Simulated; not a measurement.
**CH₅OSbTe: single points with varied inputs**

Aim: run CH₅OSbTe under a spread of inputs, and see what each costs and gives.

The runs use an electronic-structure code, Gaussian basis; the settings change from run to run.

## 1. The relaxed structure

An earlier PBE0-D4 in a triple-zeta def2 set relaxation fixed the geometry. Sb, Te take a core potential in def2 sets; no spin-orbit term is included.

SMILES `[CH3][Sb]([OH])[TeH]`, 9 atoms, charge 0, spin multiplicity 1.

Atoms are counted from 1 here; the program's logs count them from 0.

Bond lengths: C1–Sb2 2.139 Å, C1–H5 1.089 Å, C1–H6 1.090 Å, C1–H7 1.091 Å, Sb2–O3 1.973 Å, Sb2–Te4 2.774 Å, O3–H8 0.961 Å, Te4–H9 1.658 Å. Angles: Sb2–C1–H5 110.0°, Sb2–C1–H6 107.9°, Sb2–C1–H7 108.8°, H5–C1–H6 110.4°, H5–C1–H7 110.0°, H6–C1–H7 109.7°, C1–Sb2–O3 89.5°, C1–Sb2–Te4 96.0°, O3–Sb2–Te4 100.2°, Sb2–O3–H8 111.8°, Sb2–Te4–H9 92.0°.

## 2. r2SCANh/ANO-RCC-VTZP

Set apart from the defaults: the search for lower states set to off.

in.yaml reads:

```yaml
crystal:
  periodic: [false, false, false]
  atoms:
    - {symbol: C, position_ang: [-0.100292, 0.861294, -1.013743]}
    - {symbol: Sb, position_ang: [-0.009380, -1.221601, -0.537747]}
    - {symbol: O, position_ang: [1.679874, -0.909281, 0.432694]}
    - {symbol: Te, position_ang: [-1.812563, -1.114725, 1.567475]}
    - {symbol: H, position_ang: [-1.116681, 1.136152, -1.293338]}
    - {symbol: H, position_ang: [0.215935, 1.420288, -0.133555]}
    - {symbol: H, position_ang: [0.581023, 1.062651, -1.841286]}
    - {symbol: H, position_ang: [2.006986, -1.712728, 0.846395]}
    - {symbol: H, position_ang: [-1.356403, 0.431649, 1.956008]}
basis:
  gaussian: {orbitals: ANO-RCC-VTZP}
hamiltonian: {xc: {name: r2SCANh}}
scf: {lower_state_search: off}
output: {forces: true}
```

Command:

```sh
dft run in.yaml --threads 4 --pin off --events-out ev --progress --plain --max-ram 10444MiB
```

The log of the run, cut to the lines that bear on the results:

```text
Functional definition: r2SCANh
  name "r2SCANh"
  cite "Bursch, Neugebauer, Ehlert & Grimme, J. Chem. Phys. 156, 134105 (2022) doi:10.1063/5.0086040"
  cite "Furness, Kaplan, Ning, Perdew & Sun, J. Phys. Chem. Lett. 11, 8208 (2020) doi:10.1021/acs.jpclett.0c02405"
  cite "Furness, Kaplan, Ning, Perdew & Sun, J. Phys. Chem. Lett. 11, 9248 (2020) doi:10.1021/acs.jpclett.0c03077"
  parent r2scan
[...]
2110 factors; their error is unknown
[...]
mean field -364386.03169477 eV, -13390.9396750594 hartree, gradient 5.4e-6 eV, S^2 0.000000; 0 other end points of the search recorded, 0 dependent functions left out
[...]
reference -364386.03171757 eV, -13390.9396758974 hartree; 61, 61 occupied and 205, 205 virtual orbitals, 2110 factors
Total energy: -364386.03171757 eV, -13390.9396758974 hartree
Relativity: scalar
Atom 0 at    -0.100292     0.861294    -1.013743 Å, force     0.013251     0.115789    -0.023505 eV/Å
Atom 1 at    -0.009380    -1.221601    -0.537747 Å, force    -0.007126    -0.060758    -0.067822 eV/Å
Atom 2 at     1.679874    -0.909281     0.432694 Å, force     0.051497    -0.046278     0.062341 eV/Å
Atom 3 at    -1.812563    -1.114725     1.567475 Å, force    -0.036873     0.019988     0.062971 eV/Å
Atom 4 at    -1.116681     1.136152    -1.293338 Å, force     0.099430    -0.018953     0.021408 eV/Å
Atom 5 at     0.215935     1.420288    -0.133555 Å, force    -0.031146    -0.049361    -0.072062 eV/Å
Atom 6 at     0.581023     1.062651    -1.841286 Å, force    -0.063725    -0.015884     0.076213 eV/Å
Atom 7 at     2.006986    -1.712728     0.846395 Å, force    -0.018962     0.072577    -0.047522 eV/Å
Atom 8 at    -1.356403     0.431649     1.956008 Å, force    -0.006345    -0.017121    -0.012022 eV/Å
Dipole moment:     0.033646    -0.072004    -0.270939 e Å
Checks for a lower state left out: stability, starts, cluster_reference, orbital_swaps, neighbouring_geometries, increment
```

Wall time 23 s (4 threads of Arm Neoverse V2, shared host); peak memory 1.6 GiB.

Largest force 0.119 eV/Å, dipole 1.36 D.

## 3. RPBE/def2-mTZVP

This run has coordinates scaled by 1.25, D4 dispersion.

in.yaml reads:

```yaml
crystal:
  periodic: [false, false, false]
  atoms:
    - {symbol: C, position_ang: [-0.125365, 1.076617, -1.267179]}
    - {symbol: Sb, position_ang: [-0.011724, -1.527001, -0.672184]}
    - {symbol: O, position_ang: [2.099842, -1.136601, 0.540868]}
    - {symbol: Te, position_ang: [-2.265704, -1.393407, 1.959343]}
    - {symbol: H, position_ang: [-1.395852, 1.420190, -1.616673]}
    - {symbol: H, position_ang: [0.269918, 1.775359, -0.166944]}
    - {symbol: H, position_ang: [0.726279, 1.328314, -2.301607]}
    - {symbol: H, position_ang: [2.508732, -2.140910, 1.057993]}
    - {symbol: H, position_ang: [-1.695503, 0.539562, 2.445010]}
basis:
  gaussian: {orbitals: def2-mTZVP}
hamiltonian: {xc: {name: RPBE}, dispersion: d4}
```

Same command.

The log of the run:

```text
Functional definition: RPBE
  name "RPBE"
  cite "Hammer, Hansen & Nørskov, Phys. Rev. B 59, 7413 (1999) doi:10.1103/PhysRevB.59.7413"
  cite "Perdew, Burke & Ernzerhof, Phys. Rev. Lett. 77, 3865 (1996) doi:10.1103/PhysRevLett.77.3865"
  parameter kappa = 0.804
  parameter beta = 0.06672455060314922
  exchange = rpbe_x(kappa = kappa, mu = beta*pi^2/3)
  correlation = pbe_c(beta = beta)
1288 factors; their error is unknown
mean field evaluation 1: about -16977.6549 eV, gradient 8.7e1 eV
mean field evaluation 2: about -16787.8024 eV, gradient 2.0e2 eV
mean field evaluation 4: about -16988.8480 eV, gradient 4.2e1 eV
mean field evaluation 8: about -16996.0824 eV, gradient 7.6e0 eV
mean field evaluation 16: about -16996.2127 eV, gradient 5.8e-1 eV
mean field -16996.21295569 eV, -624.5993056747 hartree, gradient 4.8e-5 eV, S^2 0.000000; 1 other end points of the search recorded, 0 dependent functions left out
reference -16996.21300438 eV, -624.5993074638 hartree; 33, 33 occupied and 97, 97 virtual orbitals, 1288 factors
Total energy: -16996.82368399 eV, -624.6217495256 hartree
```

Wall time 1.4 s (4 threads of Arm Neoverse V2, shared host).

## 4. BHLYP/def2-SVPD

Set apart from the defaults: D3(BJ) with three-body dispersion.

in.yaml reads:

```yaml
crystal:
  periodic: [false, false, false]
  atoms:
    - {symbol: C, position_ang: [-0.100292, 0.861294, -1.013743]}
    - {symbol: Sb, position_ang: [-0.009380, -1.221601, -0.537747]}
    - {symbol: O, position_ang: [1.679874, -0.909281, 0.432694]}
    - {symbol: Te, position_ang: [-1.812563, -1.114725, 1.567475]}
    - {symbol: H, position_ang: [-1.116681, 1.136152, -1.293338]}
    - {symbol: H, position_ang: [0.215935, 1.420288, -0.133555]}
    - {symbol: H, position_ang: [0.581023, 1.062651, -1.841286]}
    - {symbol: H, position_ang: [2.006986, -1.712728, 0.846395]}
    - {symbol: H, position_ang: [-1.356403, 0.431649, 1.956008]}
basis:
  gaussian: {orbitals: def2-SVPD}
hamiltonian: {xc: {name: BHLYP}, dispersion: d3bjatm}
output: {forces: true}
```

The command is unchanged.

The log of the run, cut to the lines that bear on the results:

```text
Functional definition: BHLYP
  name "BHLYP"
  cite "Becke, J. Chem. Phys. 98, 1372 (1993) doi:10.1063/1.464304"
  cite "Becke, Phys. Rev. A 38, 3098 (1988) doi:10.1103/PhysRevA.38.3098"
  cite "Lee, Yang & Parr, Phys. Rev. B 37, 785 (1988) doi:10.1103/PhysRevB.37.785"
[...]
1677 factors; integrals over basis functions are off by at most 1.1e-3 eV
[...]
mean field -16989.74829947 eV, -624.3617339404 hartree, gradient 4.0e-5 eV, S^2 0.000000; 0 other end points of the search recorded, 0 dependent functions left out
[...]
reference -16989.74850397 eV, -624.3617414559 hartree; 33, 33 occupied and 117, 117 virtual orbitals, 1677 factors
Total energy: -16990.17148567 eV, -624.3772857465 hartree
Atom 0 at    -0.100292     0.861294    -1.013743 Å, force    -0.021045     0.057203    -0.028286 eV/Å
Atom 1 at    -0.009380    -1.221601    -0.537747 Å, force    -0.441979    -0.211930    -0.394540 eV/Å
Atom 2 at     1.679874    -0.909281     0.432694 Å, force     0.508768    -0.409625     0.465280 eV/Å
Atom 3 at    -1.812563    -1.114725     1.567475 Å, force    -0.012867     0.087487     0.078916 eV/Å
Atom 4 at    -1.116681     1.136152    -1.293338 Å, force     0.012790     0.043808    -0.003154 eV/Å
Atom 5 at     0.215935     1.420288    -0.133555 Å, force    -0.007920     0.021806    -0.012376 eV/Å
Atom 6 at     0.581023     1.062651    -1.841286 Å, force    -0.008155     0.031480     0.019384 eV/Å
Atom 7 at     2.006986    -1.712728     0.846395 Å, force    -0.000513     0.430505    -0.126622 eV/Å
Atom 8 at    -1.356403     0.431649     1.956008 Å, force    -0.029079    -0.050734     0.001398 eV/Å
Dipole moment:    -0.007860    -0.100376    -0.287711 e Å
```

It took 3.6 s on 4 threads of Arm Neoverse V2, shared host; peak memory 0.46 GiB.

Largest force 0.802 eV/Å, dipole 1.46 D.

## 5. wB97/def2-mTZVP

Options: coordinates scaled by 1.25, high accuracy.

in.yaml reads:

```yaml
crystal:
  periodic: [false, false, false]
  atoms:
    - {symbol: C, position_ang: [-0.125365, 1.076617, -1.267179]}
    - {symbol: Sb, position_ang: [-0.011724, -1.527001, -0.672184]}
    - {symbol: O, position_ang: [2.099842, -1.136601, 0.540868]}
    - {symbol: Te, position_ang: [-2.265704, -1.393407, 1.959343]}
    - {symbol: H, position_ang: [-1.395852, 1.420190, -1.616673]}
    - {symbol: H, position_ang: [0.269918, 1.775359, -0.166944]}
    - {symbol: H, position_ang: [0.726279, 1.328314, -2.301607]}
    - {symbol: H, position_ang: [2.508732, -2.140910, 1.057993]}
    - {symbol: H, position_ang: [-1.695503, 0.539562, 2.445010]}
basis:
  gaussian: {orbitals: def2-mTZVP}
hamiltonian: {xc: {name: wB97}}
accuracy: high
output: {forces: true}
```

The command is unchanged.

The log of the run, cut to the lines that bear on the results:

```text
Functional definition: wB97
  name "wB97"
  cite "Chai & Head-Gordon, J. Chem. Phys. 128, 084106 (2008) doi:10.1063/1.2834918"
  cite "Becke, J. Chem. Phys. 107, 8554 (1997) doi:10.1063/1.475007"
[...]
  # The coefficients of nought are those of the uniform gas.
[...]
      + integral(e_c_pw_opposite_spin*poly(b97_u_opposite, 1, cos1, cos2, cos3, cos4))
2833 factors; integrals over basis functions are off by at most 1.8e-8 eV
852 factors; integrals over basis functions are off by at most 5.1e-9 eV
[...]
mean field -16992.27571426 eV, -624.4546147209 hartree, gradient 5.2e-8 eV, S^2 0.000000; 0 other end points of the search recorded, 0 dependent functions left out
[...]
reference -16992.27571305 eV, -624.4546146764 hartree; 33, 33 occupied and 97, 97 virtual orbitals, 2833 factors
Total energy: -16992.27571305 eV, -624.4546146764 hartree
Atom 0 at    -0.125365     1.076617    -1.267179 Å, force     0.072420     1.727113    -0.242146 eV/Å
Atom 1 at    -0.011724    -1.527001    -0.672184 Å, force     1.591339     3.418203     2.675658 eV/Å
Atom 2 at     2.099842    -1.136601     0.540868 Å, force    -0.784950    -4.943054     0.770450 eV/Å
Atom 3 at    -2.265704    -1.393407     1.959343 Å, force     2.194867     2.886820    -0.826051 eV/Å
Atom 4 at    -1.395852     1.420190    -1.616673 Å, force     4.425091    -1.268932     1.248571 eV/Å
Atom 5 at     0.269918     1.775359    -0.166944 Å, force    -1.395802    -2.535031    -3.861797 eV/Å
Atom 6 at     0.726279     1.328314    -2.301607 Å, force    -2.965404    -0.941897     3.615302 eV/Å
Atom 7 at     2.508732    -2.140910     1.057993 Å, force    -2.294733     4.612107    -2.599627 eV/Å
Atom 8 at    -1.695503     0.539562     2.445010 Å, force    -0.842826    -2.955330    -0.780360 eV/Å
Dipole moment:    -0.179548    -0.371233    -0.617631 e Å
```

Run time: 19 s. Hardware: 4 threads of Arm Neoverse V2, shared host; peak memory 0.83 GiB.

Largest force 5.770 eV/Å, dipole 3.57 D.

(Part 1 of 2 ends here.)
